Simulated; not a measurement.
**SnSe: energy landscapes**

This session takes SnSe and sets out to compute the harmonic modes and freeze in mode 4 at growing amplitude.

Computed with an electronic-structure code (DFT PBE+D3(BJ), scalar-relativistic, plane waves, PAW, unless a step's input says otherwise).

3 further runs of the same task are left out: 3 set aside as unsound or not needed.

## Step 1: Starting point

It takes space group Fm-3m (No. 225, cubic). Conventional cell: a = 5.978 Å, b = 5.978 Å, c = 5.978 Å, α = 90.00°, β = 90.00°, γ = 90.00°. Around Sn (site symmetry m-3m) lie 6 Se at 2.99 Å. Around Se (site symmetry m-3m) lie 6 Sn at 2.99 Å.

Structure file:

```xyz
4
Lattice="0.0000 -2.9888 -2.9888 0.0000 2.9888 -2.9888 5.9775 0.0000 0.0000" Properties=species:S:1:pos:R:3 pbc="T T T"
Sn    2.9888    0.0000   -2.9888
Sn    0.0000    0.0000    0.0000
Se    0.0000    0.0000   -2.9888
Se    2.9888    0.0000    0.0000
```

It is built from the cell relaxed beforehand with the same method (26.70 Å³/atom).

## Step 2: The reference: the undisturbed cell on the scan's mesh

Contents of input.yaml:

```yaml
crystal:
  lattice:
    - [0.0, -2.9887688397, -2.9887688397]
    - [0.0, 2.9887688397, -2.9887688397]
    - [5.9775376794, 0.0, 0.0]
  atoms:
    - { symbol: Sn, position: [0.5, 0.5, 0.5] }
    - { symbol: Sn, position: [0.0, 0.0, 0.0] }
    - { symbol: Se, position: [0.5, 0.5, 0.0] }
    - { symbol: Se, position: [0.0, 0.0, 0.5] }
basis:
  ecutwfc: 420
kpoints:
  mp_grid: { grid: [8, 8, 6] }
hamiltonian:
  xc: pbe
  dispersion: d3bj
scf:
  occupations: { method: gaussian, width: 0.05 }
output:
  forces: true
  stress: true
  eigenvalues: true
  write_density: true
  write_potential: true
  elf: true
  volumetric_format: npy
```

Launch:

```sh
> dft run input.yaml --threads 2 --pin off --max-ram 5120MiB --backend cpu --events-out ev --progress --plain --runs-dir out
```

Log, cut to the lines that bear on the results:

```text
Warning: RAYON_NUM_THREADS=2 ignored (pool sized by the plan → 2); use --threads N
[...]
Pseudopotentials: kind: paw
Pseudopotential: Sn, paw, valence charge 14, recommended cutoff 420 eV (normal), Sn.paw
Pseudopotential: Se, paw, valence charge 16, recommended cutoff 420 eV (normal), Se.paw
Functional definition: PBE
[...]
Crystal: 4 atoms, lattice volume = 106.792 Å³
Basis set: ecut = 420 eV, 2071 PW (Γ), exchange–correlation on 60×60×80 points (8 copies of the dense FFT grid, shifted against one another)
Bands: 36, of which v1, the nominal top of the filled ones, is band 30 counted from 1 (29 counted from 0)
Symmetry: 32 space group operations
Space group: Fm-3m (ITA 225), of the structure as read, at distance tolerance 4.7e-5 Å
[...]
SCF iter   7: F=-22989.735894 eV  HF=-22989.735894 eV  |F-HF|=2.39e-9  |Δ(HF+E_count)|=   1.13e-7  Δρ=1.71e-6  dr2=2.12e-9  ethr=1.67e-10  ⟨swp⟩=11.4  Hψ=15168  notcnv=0
[...]
SCF converged after 7 iterations
Free energy (F): -22989.735894 eV
[...]
E sigma→0 (E₀):  -22989.735894 eV
Fermi energy:    9.575681 eV
[...]
--- Forces (eV/Å), atoms counted from 1 ---
  atom   1  Sn    -0.00000000    -0.00000000    -0.00000000
  atom   2  Sn     0.00000000     0.00000000    -0.00000000
  atom   3  Se     0.00000000    -0.00000000     0.00000000
  atom   4  Se     0.00000000    -0.00000000     0.00000000
[...]
--- Stress (GPa, compression-positive) ---
       -0.033700       0.000000       0.000000
        0.000000      -0.065559      -0.000000
        0.000000       0.000000      -0.065559
  P = ⅓ Tr σ = -0.0549 GPa (-0.549 kbar)
--- Band table (eV; the first three rows and the last of 60) ---
[...]
```

Run time: 13 s. Hardware: 2 threads of AMD EPYC (Zen 3), shared host; peak memory 0.51 GiB.

The maps below are laid out on this run's own conventional cell (a, b, c = 5.978, 5.978, 5.978 Å).

Density in a lattice plane of the grid's cell (edges 5.98 and 5.98 Å, at 0.000 of the third edge), which holds Sn and Se.

Ten even steps from ' ' (0.06 e/Å³) to '@' (45.31 e/Å³):
```
::..                  ::==::                  ..
                                                
                                                
                                                
                                                
                                                
                                                
                                                
==::                  ..::..                  ::
@@++..              ..::--::..              ..++
==::                  ..::..                  ::
                                                
                                                
                                                
                                                
                                                
                                                
                                                
::..                  ::==::                  ..
--::..              ..++@@++..              ..::
```
Columns run along the first of these edges and rows up along the second, over one cell in 24 and 20 even steps from the bottom left corner. Atoms in the plane (fractional): Sn at (0.50, 0.50), Sn at (0.00, 0.00), Se at (0.00, 0.50), Se at (0.50, 0.00).

ELF in the same plane.

Ten even steps from ' ' (0.00) to '@' (0.78):
```
    ::====--==##@@@@%%++--++%%@@@@##==--====::  
::::--==----==**@@@@@@@@%%@@@@@@@@**==----==--::
========--::::==##%%@@@@@@@@@@%%##==::::--======
--------::....::==**##%%%%%%##**==::....::------
++++==--::..  ..::--==++++++==--::..  ..::--==++
%%%%##**==::....::--------------::....::==**##%%
@@@@@@%%##==::::--==============--::::==##%%@@@@
%%@@@@@@@@**==----==--::::::--==----==**@@@@@@@@
--++%%@@@@##==--====::      ::====--==##@@@@%%++
..--##@@@@%%++--==--..      ..--==--++%%@@@@##--
--++%%@@@@##==--====::      ::====--==##@@@@%%++
%%@@@@@@@@**==----==--::::::--==----==**@@@@@@@@
@@@@@@%%##==::::--==============--::::==##%%@@@@
%%%%##**==::....::--------------::....::==**##%%
++++==--::..  ..::--==++++++==--::..  ..::--==++
--------::....::==**##%%%%%%##**==::....::------
========--::::==##%%@@@@@@@@@@%%##==::::--======
::::--==----==**@@@@@@@@%%@@@@@@@@**==----==--::
    ::====--==##@@@@%%++--++%%@@@@##==--====::  
    ..--==--++%%@@@@##--..--##@@@@%%++--==--..  
```
Columns run along the first of these edges and rows up along the second, over one cell in 24 and 20 even steps from the bottom left corner. Atoms in the plane (fractional): Sn at (0.50, 0.50), Sn at (0.00, 0.00), Se at (0.00, 0.50), Se at (0.50, 0.00).

Both are smooth fields of the valence electrons: close to the nuclei they are not physical.

Maxima of ELF outside the ion cores: 0.80 in the shell around Se, 0.8 Å from Se.

The cell is repeated 2 times, 4 atoms in all. Reference values: F = -22989.7359 eV; pressure -0.05 GPa; largest force 0.000 eV/Å; gap on the mesh 0.40 eV.

## Step 3: A further run, with the input changed

Changes to input.yaml since step 2:

```diff
@@ -19,9 +19,6 @@
   occupations: { method: gaussian, width: 0.05 }
+  max_iter: 1
 output:
   forces: true
+  eigenvalues: true
   stress: true
-  eigenvalues: true
-  write_density: true
-  write_potential: true
-  elf: true
-  volumetric_format: npy
```

Launch:

```sh
> dft run input.yaml --threads 2 --pin off --max-ram 5120MiB --backend cpu --events-out ev --progress --plain --runs-dir out
```

Log:

```text
Warning: RAYON_NUM_THREADS=2 ignored (pool sized by the plan → 2); use --threads N
Engine: dft, x86_64-unknown-linux-gnu
[... 4 set-up lines as earlier in the session ...]
  parameter kappa = 0.804
  parameter beta = 0.06672455060314922
  exchange = pbe_x(kappa = kappa, mu = beta*pi^2/3)
  correlation = pbe_c(beta = beta)
Crystal: 4 atoms, lattice volume = 106.792 Å³
Basis set: ecut = 420 eV, 2071 PW (Γ), exchange–correlation on 60×60×80 points (8 copies of the dense FFT grid, shifted against one another)
Bands: 36, of which v1, the nominal top of the filled ones, is band 30 counted from 1 (29 counted from 0)
[... 2 set-up lines as earlier in the session ...]
k-points: 60 of 384
Non-local potential: Sn, projectors of the file, l = 0: 2, l = 1: 2, l = 2: 2, l = 3: 2
Non-local potential: Se, projectors of the file, l = 0: 2, l = 1: 2, l = 2: 3, l = 3: 1
PAW form: soft (Blöchl's): semilocal exchange-correlation on the pseudo side does not see the compensation charge
PAW one-centre angular grid: Sn, 590 points (default); XC on 64 Gauss nodes
PAW one-centre angular grid: Se, 590 points (default); XC on 64 Gauss nodes
Initial density: superposition of atomic densities (neutral atoms: chi_scale 0, normalization atom), corrected by the library's trained network
Initial wavefunctions: pseudopotential atomic-orbital guess
Functional: x = pbe(κ = 0.804, μ = 0.2195149727645171), c = pbe(β = 0.06672455060314922)
SCF iter   1: F=—  HF=-22989.735551 eV  |F-HF|=—  |Δ(HF+E_count)|=         —  Δρ=4.96e-4  dr2=1.42e-4  ethr=1.77e-3  ⟨swp⟩=4.5  Hψ=20254  notcnv=0
preconditioner: auto → Resta (q_TF=auto, 2.478 Å⁻¹)  ε∞=2.9  [insulator: Δε(μ)=0.399 eV  Ē_g=16.688 eV  σ=0.050 eV  W_gap=1.00  n_scr=28 (ndim 8)  ℏωp=22.7 eV  f_vac=0.014  D(μ)=0.00/eV (n_scr^D=0)  ε∞_Penn≈2.9]
Error: did not converge after 1 iterations: dr2 = 1.42e-4 (threshold 1.00e-7), under the density mixer `msr1`, which `scf.mixing.algorithm: auto` chose by the deck's other keys (type `scf.mixing.algorithm: msr1` to keep it); raise `scf.max_iter`, which need not help a stalled SCF, or adjust the mixing (`scf.mixing`) or, under a smearing, its width (`scf.occupations.width`, in either direction: another width is another result); this SCF holds its density and magnetisation to the symmetry operations that it keeps, and cannot end on a state that breaks one of them: if the state sought breaks one, re-run with `crystal.symmetry.detect: false`, without `crystal.symmetry.time_reversal: true`, on a non-collinear deck whose state breaks time reversal, with `crystal.symmetry.time_reversal: false` beside it (there exact exchange or a DFT+U term alone can polarise the run; a magnetic state wants starting moments), where the deck allows it (that run may end on another state, and need not converge either); this run sums exchange and correlation on more points than the dense box has (`basis.xc_grid`), where a deck that converges on the dense box may not converge: try another level (where the key is left out runs that use forces, runs that use the stress, dielectric runs by a finite field, finite-displacement phonons, runs of phonons.displacement_patterns under a GGA or a meta-GGA, phonons by method: dfpt, dielectric runs by the response, runs on support functions, runs on PAW files under a meta-GGA or a hybrid on one, runs at kind: all_electron or under a hybrid on a GGA, runs under a text's formulas of a gradient, and runs on PAW files that evaluate rPW86 or Becke's exchange or LYP's correlation can take a finer level, which can go by the root key accuracy; a number is taken as typed), or, where it is served, `1`, the dense box, on which forces and the stress change with where the atoms sit on the grid; a lower level also moves a field's Born charges, by the response (dielectric, § Limitations, in the input reference) or by a finite field; under a meta-GGA, try another mixer (`scf.mixing.algorithm: anderson` or `broyden`); mind that the stability of the state on which such a run converges can go unchecked at the default of `scf.lower_state_search`; see `basis.xc_grid`, Limitations — the other mixer that `auto` picks from is left to try (`scf.mixing.algorithm: broyden`); it can need more iterations, either can converge an SCF that the other leaves open, and the two can end on different states; the input reference at `scf.mixing.algorithm` says more, and from which start to try it
```

Wall time 4.5 s (2 threads of AMD EPYC (Zen 3), shared host); peak memory 0.46 GiB.

Convergence of the two runs. The quantity is the density residual dr2, in eV.

```csv
cycle,this run,step 2
1,1.4e-4,1.5e-4
2,-,1.0e-4
3,-,3.8e-5
4,-,4.1e-6
5,-,2.0e-6
6,-,2.5e-7
7,-,2.1e-9
```

## Step 4: Reading the log

After 1 cycle the loop was ended unconverged. The density residual dr2 stood at 1.4e-4 eV (threshold 1.0e-7). Nothing that it prints is a result.

The suspect setting: scf.max_iter is 1. The limit on iterations ended the loop before it was done.

Remedy: delete scf.max_iter (the default then holds).

## Step 5: Normal modes

Changes to input.yaml since step 2:

```diff
@@ -20,8 +20,8 @@
 output:
-  forces: true
-  stress: true
   eigenvalues: true
-  write_density: true
-  write_potential: true
-  elf: true
-  volumetric_format: npy
+phonons:
+  method: fd
+  supercell: [1, 1, 1]
+  amplitude: 0.02
+  eigenvectors: true
+  dielectric: false
```

Launch:

```sh
> dft run input.yaml --threads 2 --pin off --max-ram 5120MiB --backend cpu --events-out ev --progress --plain --runs-dir out
```

Log, cut to the lines that bear on the results:

```text
Warning: RAYON_NUM_THREADS=2 ignored (pool sized by the plan → 2); use --threads N
[...]
[... 4 set-up lines as earlier in the session ...]
[...]
Crystal: 4 atoms, lattice volume = 106.792 Å³
[...]
  largest component of a force at the reference: 1.3e-30 eV/Å
  ASR residual per site (eV/Å²): 3.71e-4 3.71e-4 2.97e-4 2.97e-4
  Γ frequencies (cm⁻¹): 0.00 0.00 0.00 39.01 39.01 39.64 46.28 46.28 59.47 70.84 70.84 81.64
  density of states and harmonic sums: on the 15×15×11 q-mesh, interpolated from the force constants of a 1×1×1 supercell (no non-analytic term)
  largest difference from the sums on the solved wave vectors: F 7.96e-1 eV, S 1.05e-3 and C_V 2.58e-4 eV/K
[...]
```

It took 65 s on 2 threads of AMD EPYC (Zen 3), shared host; peak memory 0.68 GiB.

Wavenumbers in cm⁻¹, from the file of eigenvectors (i: imaginary; no LO–TO term): 1: 0, 2: 0, 3: 0, 4: 39, 5: 39, 6: 40, 7: 46, 8: 46, 9: 59, 10: 71, 11: 71, 12: 82. The cell doubles the primitive one, so its zone centre also holds the primitive cell's point q = (0, 1/2, 1/2). Three modes near zero are the rigid translations.

## Step 6: The scan: a frozen normal mode

Mode 4 of the phonon run on this cell, counted from the lowest, is frozen in: each atom moves by x times its row below, so x is the largest displacement.

```
atom     ux      uy     uz
 Sn1  0.000  -0.665  0.000
 Sn2  0.000  -0.665  0.000
 Se3  0.000   1.000  0.000
 Se4  0.000   1.000  0.000
```

## Step 7: At x = -0.400 Å

Contents of input.yaml:

```yaml
crystal:
  lattice:
    - [0.0, -2.9887688397, -2.9887688397]
    - [0.0, 2.9887688397, -2.9887688397]
    - [5.9775376794, 0.0, 0.0]
  atoms:
    - { symbol: Sn, position: [0.4554838086, 0.5445161914, 0.5] }
    - { symbol: Sn, position: [-0.0445161914, 0.0445161914, 0.0] }
    - { symbol: Se, position: [0.5669171859, 0.4330828141, 0.0] }
    - { symbol: Se, position: [0.0669171859, -0.0669171859, 0.5] }
basis:
  ecutwfc: 420
kpoints:
  mp_grid: { grid: [8, 8, 6] }
hamiltonian:
  xc: pbe
  dispersion: d3bj
scf:
  occupations: { method: gaussian, width: 0.05 }
output:
  forces: true
  stress: true
  eigenvalues: true
```

Launch:

```sh
> dft run input.yaml --threads 2 --pin off --max-ram 5120MiB --backend cpu --events-out ev --progress --plain --runs-dir out
```

Log, cut to the lines that bear on the results:

```text
Warning: RAYON_NUM_THREADS=2 ignored (pool sized by the plan → 2); use --threads N
[...]
[... 4 set-up lines as earlier in the session ...]
[...]
Crystal: 4 atoms, lattice volume = 106.792 Å³
[...]
--- Forces (eV/Å), atoms counted from 1 ---
  atom   1  Sn     0.00000000    -4.09658730     0.00000000
  atom   2  Sn     0.00000000    -4.09658730     0.00000000
  atom   3  Se     0.00000000     4.09659306    -0.00000000
  atom   4  Se     0.00000000     4.09659306    -0.00000000
[...]
--- Stress (GPa, compression-positive) ---
        1.704048       0.000000       0.000000
        0.000000      26.627785       0.000000
        0.000000       0.000000       1.703273
  P = ⅓ Tr σ = 10.0117 GPa (100.117 kbar)
--- Band table (eV; the first three rows and the last of 84) ---
[...]
```

Run time: 23 s. Hardware: 2 threads of AMD EPYC (Zen 3), shared host; peak memory 0.52 GiB.

## Step 8: Variant: chi_scale 0.0, accuracy low

Changes to input.yaml since step 7:

```diff
@@ -19,5 +19,7 @@
   occupations: { method: gaussian, width: 0.05 }
+  initial_density: { chi_scale: 0.0 }
 output:
   forces: true
+  eigenvalues: true
   stress: true
-  eigenvalues: true
+accuracy: low
```

Launch:

```sh
> dft run input.yaml --threads 2 --pin off --max-ram 5120MiB --backend cpu --events-out ev --progress --plain --runs-dir out
```

Log, cut to the lines that bear on the results:

```text
Warning: RAYON_NUM_THREADS=2 ignored (pool sized by the plan → 2); use --threads N
[...]
[... 4 set-up lines as earlier in the session ...]
[...]
Crystal: 4 atoms, lattice volume = 106.792 Å³
[...]
--- Forces (eV/Å), atoms counted from 1 ---
  atom   1  Sn     0.00000000    -4.09658882     0.00000000
  atom   2  Sn     0.00000000    -4.09658882     0.00000000
  atom   3  Se    -0.00000000     4.09657179     0.00000000
  atom   4  Se    -0.00000000     4.09657179     0.00000000
[...]
--- Stress (GPa, compression-positive) ---
        1.704074       0.000000       0.000000
        0.000000      26.627723       0.000000
        0.000000      -0.000000       1.703298
  P = ⅓ Tr σ = 10.0117 GPa (100.117 kbar)
--- Band table (eV; the first three rows and the last of 84) ---
[...]
```

It took 22 s on 2 threads of AMD EPYC (Zen 3), shared host; peak memory 0.5 GiB.

| run | ending | energy change | pressure (GPa) | gap (eV) | force (eV/Å) | cycles | time |
| --- | --- | --- | --- | --- | --- | --- | --- |
| step 7 | converged | 0 | 10.0 | 1.19 | 4.10 | 7 | 23 s |
| variant | converged | 0.0 meV/atom | 10.0 | 1.19 | 4.10 | 8 | 22 s |

Same state: the changed start leaves the energy within 0.5 meV/atom. Cost: 8 SCF cycles against 7.

## Step 9: Point x = 0.300 Å

Contents of input.yaml:

```yaml
crystal:
  lattice:
    - [0.0, -2.9887688397, -2.9887688397]
    - [0.0, 2.9887688397, -2.9887688397]
    - [5.9775376794, 0.0, 0.0]
  atoms:
    - { symbol: Sn, position: [0.5333871436, 0.4666128564, 0.5] }
    - { symbol: Sn, position: [0.0333871436, -0.0333871436, 0.0] }
    - { symbol: Se, position: [0.4498121106, 0.5501878894, 0.0] }
    - { symbol: Se, position: [-0.0501878894, 0.0501878894, 0.5] }
basis:
  ecutwfc: 420
kpoints:
  mp_grid: { grid: [8, 8, 6] }
hamiltonian:
  xc: pbe
  dispersion: d3bj
scf:
  occupations: { method: gaussian, width: 0.05 }
output:
  forces: true
  stress: true
  eigenvalues: true
```

Launch:

```sh
> dft run input.yaml --threads 2 --pin off --max-ram 5120MiB --backend cpu --events-out ev --progress --plain --runs-dir out
```

Log, cut to the lines that bear on the results:

```text
Warning: RAYON_NUM_THREADS=2 ignored (pool sized by the plan → 2); use --threads N
[...]
[... 4 set-up lines as earlier in the session ...]
[...]
Crystal: 4 atoms, lattice volume = 106.792 Å³
[...]
--- Forces (eV/Å), atoms counted from 1 ---
  atom   1  Sn    -0.00000000     1.81049696     0.00000000
  atom   2  Sn    -0.00000000     1.81049696     0.00000000
  atom   3  Se     0.00000000    -1.81052288    -0.00000000
  atom   4  Se     0.00000000    -1.81052288    -0.00000000
[...]
--- Stress (GPa, compression-positive) ---
        0.932657       0.000000       0.000000
        0.000000      12.413969       0.000000
        0.000000       0.000000       0.906999
  P = ⅓ Tr σ = 4.7512 GPa (47.512 kbar)
--- Band table (eV; the first three rows and the last of 84) ---
[...]
```

It took 22 s on 2 threads of AMD EPYC (Zen 3), shared host; peak memory 0.52 GiB.

## Step 10: At x = -0.200 Å

Contents of input.yaml:

```yaml
crystal:
  lattice:
    - [0.0, -2.9887688397, -2.9887688397]
    - [0.0, 2.9887688397, -2.9887688397]
    - [5.9775376794, 0.0, 0.0]
  atoms:
    - { symbol: Sn, position: [0.4777419043, 0.5222580957, 0.5] }
    - { symbol: Sn, position: [-0.0222580957, 0.0222580957, 0.0] }
    - { symbol: Se, position: [0.5334585929, 0.4665414071, 0.0] }
    - { symbol: Se, position: [0.0334585929, -0.0334585929, 0.5] }
basis:
  ecutwfc: 420
kpoints:
  mp_grid: { grid: [8, 8, 6] }
hamiltonian:
  xc: pbe
  dispersion: d3bj
scf:
  occupations: { method: gaussian, width: 0.05 }
output:
  forces: true
  stress: true
  eigenvalues: true
```

Launch:

```sh
> dft run input.yaml --threads 2 --pin off --max-ram 5120MiB --backend cpu --events-out ev --progress --plain --runs-dir out
```

Log, cut to the lines that bear on the results:

```text
[...]
SCF converged after 6 iterations
Free energy (F): -22989.615573 eV
[...]
E sigma→0 (E₀):  -22989.615573 eV
Fermi energy:    9.608349 eV
[...]
--- Forces (eV/Å), atoms counted from 1 ---
  atom   1  Sn     0.00000000    -0.61823485    -0.00000000
  atom   2  Sn     0.00000000    -0.61823485    -0.00000000
  atom   3  Se    -0.00000000     0.61824536     0.00000000
  atom   4  Se    -0.00000000     0.61824536     0.00000000
[...]
--- Stress (GPa, compression-positive) ---
        0.471268       0.000000       0.000000
        0.000000       4.674440      -0.000000
        0.000000      -0.000000       0.410424
  P = ⅓ Tr σ = 1.8520 GPa (18.520 kbar)
--- Band table (eV; the first three rows and the last of 84) ---
[...]
```

Run time: 20 s. Hardware: 2 threads of AMD EPYC (Zen 3), shared host; peak memory 0.52 GiB.

## Step 11: Changing settings: ecutrho_ratio 9, n_extra_bands 2

Changes to input.yaml since step 10:

```diff
@@ -12,2 +12,3 @@
   ecutwfc: 420
+  ecutrho_ratio: 9
 kpoints:
@@ -19,5 +20,6 @@
   occupations: { method: gaussian, width: 0.05 }
+  n_extra_bands: 2
 output:
   forces: true
+  eigenvalues: true
   stress: true
-  eigenvalues: true
```

Launch:

```sh
> dft run input.yaml --threads 2 --pin off --max-ram 5120MiB --backend cpu --events-out ev --progress --plain --runs-dir out
```

Log, cut to the lines that bear on the results:

```text
Warning: RAYON_NUM_THREADS=2 ignored (pool sized by the plan → 2); use --threads N
scf.n_extra_bands = 2 over 30 filled bands (N_el = 60.0): the run solves 32 bands
[...]
[... 4 set-up lines as earlier in the session ...]
[...]
Crystal: 4 atoms, lattice volume = 106.792 Å³
[...]
--- Forces (eV/Å), atoms counted from 1 ---
  atom   1  Sn     0.00000000    -0.61823878     0.00000000
  atom   2  Sn     0.00000000    -0.61823878     0.00000000
  atom   3  Se    -0.00000000     0.61825060     0.00000000
  atom   4  Se    -0.00000000     0.61825060     0.00000000
[...]
--- Stress (GPa, compression-positive) ---
        0.471299       0.000000       0.000000
        0.000000       4.674483      -0.000000
        0.000000       0.000000       0.410451
  P = ⅓ Tr σ = 1.8521 GPa (18.521 kbar)
--- Band table (eV; the first three rows and the last of 84) ---
[...]
```

Run time: 13 s. Hardware: 2 threads of AMD EPYC (Zen 3), shared host; peak memory 0.57 GiB.

| run | ending | energy change | pressure (GPa) | gap (eV) | force (eV/Å) | cycles | time |
| --- | --- | --- | --- | --- | --- | --- | --- |
| step 10 | converged | 0 | 1.9 | 0.75 | 0.62 | 6 | 20 s |
| variant | converged | 0.0 meV/atom | 1.9 | 0.75 | 0.62 | 6 | 13 s |

Changing the numerical grids and band count hardly moves the energy: 0.0 meV/atom. Cost: 13 s against 20 s.

[end of part 1 of 3]
